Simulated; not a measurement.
# SiH3 on Ru (001), part 3 of 3

This session takes Ru and sets out to cut and relax a (001) slab, then compare the adsorption sites of SiH3.

DFT PBE, scalar-relativistic, plane waves, PAW. The steps go on from the part before.

**6. SiH3 at the hollow (nearest Ru) site**

Contents of input.yaml:

```yaml
crystal:
  lattice:
    - [5.4400501815, 0.0, 0.0]
    - [-2.7200250907, 4.711221655, 0.0]
    - [0.0, 0.0, 25.9547642582]
  atoms:
    - { symbol: Ru, position: [0.3333333333, 0.1666666667, 0.3274928609] }
    - { symbol: Ru, position: [0.3333333333, 0.6666666667, 0.3274928609] }
    - { symbol: Ru, position: [0.8333333333, 0.1666666667, 0.3274928609] }
    - { symbol: Ru, position: [0.8333333333, 0.6666666667, 0.3274928609] }
    - { symbol: Ru, position: [0.1666666667, 0.3333333333, 0.410267057] }
    - { symbol: Ru, position: [0.1666666667, 0.8333333333, 0.410267057] }
    - { symbol: Ru, position: [0.6666666667, 0.3333333333, 0.410267057] }
    - { symbol: Ru, position: [0.6666666667, 0.8333333333, 0.410267057] }
    - { symbol: Ru, position: [0.3333333333, 0.1666666667, 0.4927483826] }
    - { symbol: Ru, position: [0.3333333333, 0.6666666667, 0.4927483826] }
    - { symbol: Ru, position: [0.8333333333, 0.1666666667, 0.4927483826] }
    - { symbol: Ru, position: [0.8333333333, 0.6666666667, 0.4927483826] }
    - { symbol: Ru, position: [0.1666666667, 0.3333333333, 0.5727716351] }
    - { symbol: Ru, position: [0.1666666667, 0.8333333333, 0.5727716351] }
    - { symbol: Ru, position: [0.6666666667, 0.3333333333, 0.5727716351] }
    - { symbol: Ru, position: [0.6666666667, 0.8333333333, 0.5727716351] }
    - { symbol: Si, position: [0.0, 0.0, 0.6513699217] }
    - { symbol: H, position: [-0.1914267932, 0.1011611519, 0.6710044677] }
    - { symbol: H, position: [-0.1011611519, -0.2925879451, 0.6710044677] }
    - { symbol: H, position: [0.2925879451, 0.1914267932, 0.6710044677] }
basis:
  ecutwfc: 420
kpoints:
  mp_grid: { grid: [6, 6, 1] }
hamiltonian:
  xc: pbe
scf:
  occupations: { method: gaussian, width: 0.1 }
output:
  forces: true
  eigenvalues: true
relax:
  adjacent_minimum: "off"
  f_tol: 0.03
  max_steps: 70
  constraints: [{ sites: [0, 1, 2, 3, 4, 5, 6, 7] }]
efield:
  axis: 3
  dipole_correction: true
  ramp_width: 0.04
```

Command:

```console
dft run input.yaml --threads 4 --pin off --max-ram 10240MiB --backend cpu --events-out ev --progress --plain --runs-dir out
```

Standard output:

```text
Warning: RAYON_NUM_THREADS=4 ignored (pool sized by the plan → 4); use --threads N
Engine: dft, aarch64-unknown-linux-gnu
Pseudopotentials: kind: paw
Pseudopotential: Ru, paw, valence charge 16, recommended cutoff 420 eV (normal), Ru.paw
Pseudopotential: Si, paw, valence charge 4, recommended cutoff 420 eV (normal), Si.paw
Pseudopotential: H, paw, valence charge 1, recommended cutoff 420 eV (normal), H.paw
Functional definition: PBE
  parameter kappa = 0.804
  parameter beta = 0.06672455060314922
  exchange = pbe_x(kappa = kappa, mu = beta*pi^2/3)
  correlation = pbe_c(beta = beta)
Crystal: 20 atoms, lattice volume = 665.202 Å³
Basis set: ecut = 420 eV, 12945 PW (Γ), exchange–correlation on 80×80×360 points (8 copies of the dense FFT grid, shifted against one another)
Bands: 158, of which v1, the nominal top of the filled ones, is band 132 counted from 1 (131 counted from 0)
Symmetry: 3 space group operations
Space group: P3 (ITA 143), of the structure as read, at distance tolerance 8.7e-5 Å
k-points: 8 of 36 (time reversal used)
Non-local potential: Ru, projectors of the file, l = 0: 3, l = 1: 2, l = 2: 2, l = 3: 1
Non-local potential: Si, projectors of the file, l = 0: 2, l = 1: 2, l = 2: 2
Non-local potential: H, projectors of the file, l = 0: 2, l = 1: 1
PAW form: soft (Blöchl's): semilocal exchange-correlation on the pseudo side does not see the compensation charge
PAW one-centre angular grid: Ru, 590 points (default); XC on 64 Gauss nodes
PAW one-centre angular grid: Si, 110 points (default); XC on 64 Gauss nodes
PAW one-centre angular grid: H, 110 points (default); XC on 64 Gauss nodes
Initial density: superposition of atomic densities (neutral atoms: chi_scale 0, normalization atom), corrected by the library's trained network
Initial wavefunctions: pseudopotential atomic-orbital guess
Functional: x = pbe(κ = 0.804, μ = 0.2195149727645171), c = pbe(β = 0.06672455060314922)
SCF iter   1: F=—  HF=-94734.295302 eV  |F-HF|=—  |Δ(HF+E_count)|=         —  Δρ=9.76e-3  dr2=2.81e0  ethr=1.77e-3  p=0.031 e·Å  D=8.42e-3 V/Å  ΔV_dip=-0.22 eV  dr2_dipole=1.32e-1  V_vac-E_F(+/−)=4.52/4.74 eV  ⟨swp⟩=7.8  Hψ=5461  notcnv=0  defer=1
efield: sawtooth ramp at fractional position 0.9792 (placed from the atoms, in the widest stretch of the axis that holds none; the zero of the levels goes with the place), width 0.0400; the density the first Hamiltonian is built on has a dipole p = 0.031 e·Å; the dipole correction subtracts the counter field D = 8.42e-3 V/Å, which shifts the + side's vacuum level by -0.22 eV against the − side's; the planar-averaged density in the ramp window peaks in size at 1.4e-5 e/Å³
preconditioner: auto → LDOS  [metal: Δε(μ)=0.036 eV  Ē_g=4.481 eV  σ=0.100 eV  W_gap=0.20  n_scr=126 (ndim 8)  ℏωp=16.7 eV  f_vac=0.569  D(μ)=19.81/eV (n_scr^D=114)  β→1.0]
SCF iter   2: F=—  HF=-94734.239068 eV  |F-HF|=—  |Δ(HF+E_count)|=   5.62e-2  Δρ=3.74e-3  dr2=1.42e-1  ethr=1.07e-3  p=0.028 e·Å  D=7.52e-3 V/Å  ΔV_dip=-0.20 eV  dr2_dipole=2.43e-3  V_vac-E_F(+/−)=4.80/5.00 eV  ⟨swp⟩=1.9  Hψ=1507  notcnv=0  defer=75
SCF iter   3: F=—  HF=-94734.229848 eV  |F-HF|=—  |Δ(HF+E_count)|=   9.22e-3  Δρ=1.10e-3  dr2=1.36e-2  ethr=5.39e-5  p=0.037 e·Å  D=9.95e-3 V/Å  ΔV_dip=-0.26 eV  dr2_dipole=1.15e-4  V_vac-E_F(+/−)=4.78/5.04 eV  ⟨swp⟩=2.4  Hψ=1859  notcnv=0  defer=82
SCF iter   4: F=—  HF=-94734.229127 eV  |F-HF|=—  |Δ(HF+E_count)|=   7.21e-4  Δρ=2.71e-4  dr2=9.63e-4  ethr=5.18e-6  p=0.036 e·Å  D=9.76e-3 V/Å  ΔV_dip=-0.25 eV  dr2_dipole=2.55e-5  V_vac-E_F(+/−)=4.79/5.05 eV  ⟨swp⟩=2.0  Hψ=1730  notcnv=0  defer=69
SCF iter   5: F=—  HF=-94734.229028 eV  |F-HF|=—  |Δ(HF+E_count)|=   9.94e-5  Δρ=8.94e-5  dr2=1.04e-4  ethr=3.66e-7  p=0.036 e·Å  D=9.93e-3 V/Å  ΔV_dip=-0.26 eV  dr2_dipole=7.90e-7  V_vac-E_F(+/−)=4.79/5.05 eV  ⟨swp⟩=3.0  Hψ=2297  notcnv=0  defer=51
SCF iter   6: F=-94734.229051 eV  HF=-94734.229057 eV  |F-HF|=5.36e-6  |Δ(HF+E_count)|=   2.89e-5  Δρ=3.04e-5  dr2=1.74e-5  ethr=8.56e-9  p=0.037 e·Å  D=1.01e-2 V/Å  ΔV_dip=-0.26 eV  dr2_dipole=3.14e-9  V_vac-E_F(+/−)=4.79/5.06 eV  ⟨swp⟩=11.5  Hψ=6196  notcnv=0
SCF 1 converged in 6 iterations: F = -94734.229051 eV  dr2 = 1.74e-5
relax step   1: F+E_penalty+E_count = -94734.22905122 eV  Δ(F+E_penalty+E_count) = +0.000e0 eV  max|allowed force component| = 8.211e-1 eV/Å  Δτ_max = 0.0000 Å  (6 SCF iters, dr2 threshold 2.25e-5 eV, accepted)
[... from here on, the SCF cycles and remarks between the steps are left out ...]
relax step   2: F+E_penalty+E_count = -94734.43920002 eV  Δ(F+E_penalty+E_count) = -2.101e-1 eV  max|allowed force component| = 2.217e-1 eV/Å  Δτ_max = 0.1966 Å  (7 SCF iters, dr2 threshold 4.21e-5 eV, accepted)
relax step   3: F+E_penalty+E_count = -94734.50460564 eV  Δ(F+E_penalty+E_count) = -6.541e-2 eV  max|allowed force component| = 2.109e-1 eV/Å  Δτ_max = 0.1663 Å  (9 SCF iters, dr2 threshold 3.07e-6 eV, accepted)
relax step   4: F+E_penalty+E_count = -94734.59981878 eV  Δ(F+E_penalty+E_count) = -9.521e-2 eV  max|allowed force component| = 2.412e-1 eV/Å  Δτ_max = 0.2000 Å  (6 SCF iters, dr2 threshold 3.24e-6 eV, accepted)
relax step   5: F+E_penalty+E_count = -94734.70990595 eV  Δ(F+E_penalty+E_count) = -1.101e-1 eV  max|allowed force component| = 3.478e-1 eV/Å  Δτ_max = 0.1950 Å  (5 SCF iters, dr2 threshold 5.27e-5 eV, accepted)
relax step   6: F+E_penalty+E_count = -94734.84737310 eV  Δ(F+E_penalty+E_count) = -1.375e-1 eV  max|allowed force component| = 2.669e-1 eV/Å  Δτ_max = 0.1951 Å  (6 SCF iters, dr2 threshold 1.00e-4 eV, accepted)
relax step   7: F+E_penalty+E_count = -94734.97023504 eV  Δ(F+E_penalty+E_count) = -1.229e-1 eV  max|allowed force component| = 2.143e-1 eV/Å  Δτ_max = 0.1941 Å  (6 SCF iters, dr2 threshold 4.19e-5 eV, accepted)
relax step   8: F+E_penalty+E_count = -94735.06162477 eV  Δ(F+E_penalty+E_count) = -9.139e-2 eV  max|allowed force component| = 1.018e-1 eV/Å  Δτ_max = 0.2000 Å  (6 SCF iters, dr2 threshold 2.70e-5 eV, accepted)
relax step   9: F+E_penalty+E_count = -94735.09604233 eV  Δ(F+E_penalty+E_count) = -3.442e-2 eV  max|allowed force component| = 6.289e-2 eV/Å  Δτ_max = 0.1375 Å  (7 SCF iters, dr2 threshold 2.34e-6 eV, accepted)
relax step  10: F+E_penalty+E_count = -94735.10513215 eV  Δ(F+E_penalty+E_count) = -9.090e-3 eV  max|allowed force component| = 5.474e-2 eV/Å  Δτ_max = 0.0570 Å  (8 SCF iters, accepted)
relax step  11: F+E_penalty+E_count = -94735.13227159 eV  Δ(F+E_penalty+E_count) = -2.714e-2 eV  max|allowed force component| = 3.915e-1 eV/Å  Δτ_max = 0.1950 Å  (8 SCF iters, dr2 threshold 1.14e-6 eV, accepted)
relax step  12: F+E_penalty+E_count = -94735.21661201 eV  Δ(F+E_penalty+E_count) = -8.434e-2 eV  max|allowed force component| = 3.669e-1 eV/Å  Δτ_max = 0.1927 Å  (6 SCF iters, dr2 threshold 1.00e-4 eV, accepted)
relax step  13: F+E_penalty+E_count = -94735.30927234 eV  Δ(F+E_penalty+E_count) = -9.266e-2 eV  max|allowed force component| = 6.075e-1 eV/Å  Δτ_max = 0.1925 Å  (7 SCF iters, dr2 threshold 1.00e-4 eV, accepted)
relax step  14: F+E_penalty+E_count = -94735.35067874 eV  Δ(F+E_penalty+E_count) = -4.141e-2 eV  max|allowed force component| = 1.546e-1 eV/Å  Δτ_max = 0.1481 Å  (6 SCF iters, dr2 threshold 1.00e-4 eV, accepted)
relax step  15: F+E_penalty+E_count = -94735.36446491 eV  Δ(F+E_penalty+E_count) = -1.379e-2 eV  max|allowed force component| = 1.439e-1 eV/Å  Δτ_max = 0.0742 Å  (7 SCF iters, dr2 threshold 1.55e-6 eV, accepted)
relax step  16: F+E_penalty+E_count = -94735.37089629 eV  Δ(F+E_penalty+E_count) = -6.431e-3 eV  max|allowed force component| = 2.700e-2 eV/Å  Δτ_max = 0.0255 Å  (6 SCF iters, dr2 threshold 1.34e-6 eV, accepted)
relax step  17: F+E_penalty+E_count = -94735.37089697 eV  Δ(F+E_penalty+E_count) = -6.852e-7 eV  max|allowed force component| = 2.702e-2 eV/Å  Δτ_max = 0.0000 Å  (3 SCF iters, accepted)
SCF converged after 3 iterations
Free energy (F): -94735.370897 eV
Harris-Foulkes:  -94735.370897 eV  (|F-HF|=2.65e-8)
Internal energy: -94735.281784 eV  (E = F + TS)
E sigma→0 (E₀):  -94735.326341 eV
Entropy (-TS):   -0.089113 eV (-4.456 meV/atom)
Fermi energy:    4.822731 eV
Dipole field:    D = 0.010018 V/Å  (p = 0.036828 e·Å, saw-weighted, corrected)
Work function:   Φ+ = 4.8346 eV   Φ− = 5.0946 eV
Levels:          The Fermi level and band energies are counted from a zero that moves with the ramp; work functions are not
--- Per-component energies (eV) ---
  E_band       = -5598.343469
  E_kinetic    = 8290.361718
  E_local      = -487821.006220  (includes V_loc(G=0)·N_el)
  E_nonlocal   = 5522.532621
  E_hartree    = 237926.390662
  E_xc         = -3119.552071
  E_vxc        = -3893.482506  (∫ρ·V_xc dr)
  E_paw        = -55886.605337  (= ΣΔE_a)
  E_vpaw       = -3552.439712  (= ΣTr[D̂ρ^β])
  E_aug_tail   = -0.006213  (compensation charges beyond the density's cutoff)
  E_efield     = 0.000184  (sawtooth field / dipole correction)
  E_vefield    = 2.950800  (∫n·V_field dr)
  E_ewald      = 200352.602871
  E_smearing   = -0.089113  (= −TS)
  E_closure    = -0.000000  (closes the sum)
  Σ components = -94735.370897   (vs F -94735.370897, Δ=0.00e0)
--- Forces (eV/Å), atoms counted from 1 ---
  atom   1  Ru     0.01956591     0.01138425     0.65924332
  atom   2  Ru    -0.00000000     0.00000000     0.49985278
  atom   3  Ru    -0.01964201     0.01125245     0.65924332
  atom   4  Ru     0.00007609    -0.02263670     0.65924332
  atom   5  Ru     0.00030487    -0.06975320    -0.58259330
  atom   6  Ru    -0.06056048     0.03461258    -0.58259330
  atom   7  Ru     0.00000000    -0.00000000    -0.73046911
  atom   8  Ru     0.06025561     0.03514062    -0.58259330
  atom   9  Ru    -0.00119754     0.00095282     0.00641695
  atom  10  Ru    -0.00000000     0.00000000     0.02678269
  atom  11  Ru    -0.00022640    -0.00151351     0.00641695
  atom  12  Ru     0.00142393     0.00056069     0.00641695
  atom  13  Ru     0.00292036     0.00654840    -0.01694536
  atom  14  Ru     0.00421090    -0.00580331    -0.01694536
  atom  15  Ru     0.00000000    -0.00000000    -0.01213788
  atom  16  Ru    -0.00713126    -0.00074509    -0.01694536
  atom  17  Si     0.00000000    -0.00000000    -0.01500883
  atom  18  H     -0.02372257    -0.01295036     0.01092241
  atom  19  H      0.02307662    -0.01406917     0.01092241
  atom  20  H      0.00064594     0.02701952     0.01092241
  max |Σ_I F_I| component: 1.52e-4 eV/Å
--- Band table (eV; the first three rows and the last of 8) ---
  k-point 0: bands = ["-68.3865", "-68.2779", "-68.2629", "-68.2478", "-68.2478", "-68.2063", "-68.2063", "-68.1653", "-67.9819", "-67.9047", "-67.9047", "-67.8144", "-67.7853", "-67.7250", "-67.7168", "-67.7168", "-38.7526", "-38.7438", "-38.7438", "-38.7242", "-38.6988", "-38.6800", "-38.6800", "-38.4062", "-38.3775", "-38.3775", "-38.3311", "-38.3099", "-38.3099", "-38.2962", "-38.1631", "-38.1631", "-38.1612", "-38.0839", "-38.0839", "-38.0823", "-38.0249", "-38.0134", "-38.0134", "-37.9689", "-37.9689", "-37.9544", "-37.9544", "-37.9540", "-37.9022", "-37.9022", "-37.8814", "-37.8626", "-37.8626", "-37.7171", "-37.7087", "-37.7087", "-37.7067", "-37.6808", "-37.6741", "-37.6741", "-37.6473", "-37.5654", "-37.5652", "-37.5652", "-37.5355", "-37.5355", "-37.4047", "-37.4047", "-4.9661", "-2.5294", "-1.4865", "-1.4865", "-1.3662", "-1.1704", "-1.0951", "-1.0951", "-1.0840", "-1.0078", "-1.0078", "-0.9946", "-0.9428", "-0.7012", "-0.6681", "-0.6681", "-0.4123", "-0.1242", "-0.1242", "0.1215", "0.3190", "0.3190", "0.4217", "0.7188", "0.7188", "0.9678", "0.9678", "0.9707", "1.8631", "2.0236", "2.0236", "2.0692", "2.0692", "2.1511", "2.1660", "2.1660", "2.1860", "2.1860", "2.3215", "2.3345", "2.7287", "2.7287", "2.9279", "2.9279", "3.0914", "3.3332", "3.3332", "3.3497", "3.4234", "3.5183", "3.5183", "3.7277", "3.9492", "3.9492", "4.1363", "4.1363", "4.3086", "4.7329", "4.8062", "4.8062", "4.8719", "4.9184", "4.9184", "5.0017", "5.0017", "5.6332", "5.6864", "5.6864", "5.9274", "5.9370", "5.9370", "6.0961", "6.1209", "6.1209", "6.1920", "6.1920", "6.1973", "6.3167", "6.3167", "6.3956", "6.4020", "6.4163", "6.4163", "6.6823", "6.6823", "6.6928", "6.8331", "6.8331", "6.8374", "7.0068", "7.0068", "7.9026", "8.2194", "8.2573"]
[... 3 lines left out ...]
--- Relaxed structure (17 steps of the walk, 17 accepted, 0 SCFs on fresh bases) ---
  F+E_penalty+E_count = -94735.37089697 eV   max|allowed force component| = 2.702e-2 eV/Å
  atoms:
    - { symbol: Ru, position: [0.3333333333333333, 0.16666666666666666, 0.32749286089999996] }
    - { symbol: Ru, position: [0.3333333333333333, 0.6666666666666666, 0.32749286089999996] }
    - { symbol: Ru, position: [0.8333333333333334, 0.16666666666666663, 0.32749286089999996] }
    - { symbol: Ru, position: [0.8333333333333334, 0.6666666666666666, 0.32749286089999996] }
    - { symbol: Ru, position: [0.16666666666666666, 0.3333333333333333, 0.41026705699999994] }
    - { symbol: Ru, position: [0.16666666666666666, 0.8333333333333333, 0.41026705699999994] }
    - { symbol: Ru, position: [0.6666666666666667, 0.3333333333333333, 0.41026705699999994] }
    - { symbol: Ru, position: [0.6666666666666667, 0.8333333333333334, 0.41026705699999994] }
    - { symbol: Ru, position: [0.3367444484292338, 0.16836813511486187, 0.49265312530114014] }
    - { symbol: Ru, position: [0.3333333333333333, 0.6666666666666666, 0.49068030746684066] }
    - { symbol: Ru, position: [0.8316318648851384, 0.16837631331437194, 0.49265312530114014] }
    - { symbol: Ru, position: [0.831623686685628, 0.6632555515707662, 0.49265312530114014] }
    - { symbol: Ru, position: [0.16831959774962427, 0.33698825798546744, 0.5740219074754278] }
    - { symbol: Ru, position: [0.16866866023584318, 0.8316804022503758, 0.5740219074754278] }
    - { symbol: Ru, position: [0.6666666666666667, 0.3333333333333333, 0.5731818142194594] }
    - { symbol: Ru, position: [0.6630117420145325, 0.8313313397641566, 0.5740219074754278] }
    - { symbol: Si, position: [-7.636107039008339e-34, -2.94333330396171e-33, 0.6481498479395265] }
    - { symbol: H, position: [-0.3557129431398818, -0.1786463803404763, 0.6413001168118245] }
    - { symbol: H, position: [0.17864638034047628, -0.17706656279940547, 0.6413001168118245] }
    - { symbol: H, position: [0.17706656279940552, 0.3557129431398818, 0.6413001168118245] }
```

Wall time 7.8 min (4 threads of Arm Neoverse V1, shared host); peak memory 2.3 GiB.

Relaxation path:

```csv
step,energy from step 1 (eV/cell),largest force component (eV/Å)
1,0.0000,0.8211
2,-0.2101,0.2217
3,-0.2756,0.2109
4,-0.3708,0.2412
5,-0.4809,0.3478
6,-0.6183,0.2669
7,-0.7412,0.2143
8,-0.8326,0.1018
9,-0.8670,0.0629
10,-0.8761,0.0547
11,-0.9032,0.3915
12,-0.9876,0.3669
13,-1.0802,0.6075
14,-1.1216,0.1546
15,-1.1354,0.1439
16,-1.1418,0.0270
17,-1.1418,0.0270
```

Step 1 is the start.

This gives work function 4.83 eV (top face), 5.09 eV (bottom face); dipole along +c 0.037 e·Å per cell.

**7. Adsorption of SiH3: the sites compared**

The adsorption energy counts from the clean slab and the free SiH3 (-681.694 eV, from a separate run in a box, with its spin free); negative means bound. Places are fractions of a and b; there is one adsorbate per 25.6 Å². Heights count from the highest slab atom, and bonded means within 1.25 times the sum of covalent radii.

| start | ends at | E_ads (eV) | height (Å) | shortest contact (Å) | Δφ, top (eV) | Δ dipole (e·Å) | in one piece |
| --- | --- | --- | --- | --- | --- | --- | --- |
| top (Ru) at (0.17, 0.33) | (0.17, 0.33), 1 bonded | -2.27 | 2.44 | Si–Ru 2.44 | +0.41 | -0.059 | yes |
| hollow (nearest Ru) at (0.00, 0.00) | (0.00, 0.00), 3 bonded | -3.19 | 1.92 | H–Ru 1.75 | -0.20 | +0.032 | yes |

**8. Summary of results**

This closing draws on all 3 parts.

| quantity | value |
| --- | --- |
| clean slab: work function | 5.03 eV (top face), 5.07 eV (bottom face) |
| clean slab: dipole along +c | 0.005 e·Å per cell |
| SiH3: lowest end | E_ads -3.19 eV, from the hollow (nearest Ru) start, 3 bonded, 1.92 Å high |

What this shows: SiH3 binds with 3.19 eV at best, a strong chemical bond; the ends span 0.92 eV. It lowers the work function by 0.20 eV, as a dipole layer with its positive end outwards does. The slab runs have no spin polarisation, while the free adsorbate has its spin; a moment that survived on the surface would lower E_ads.
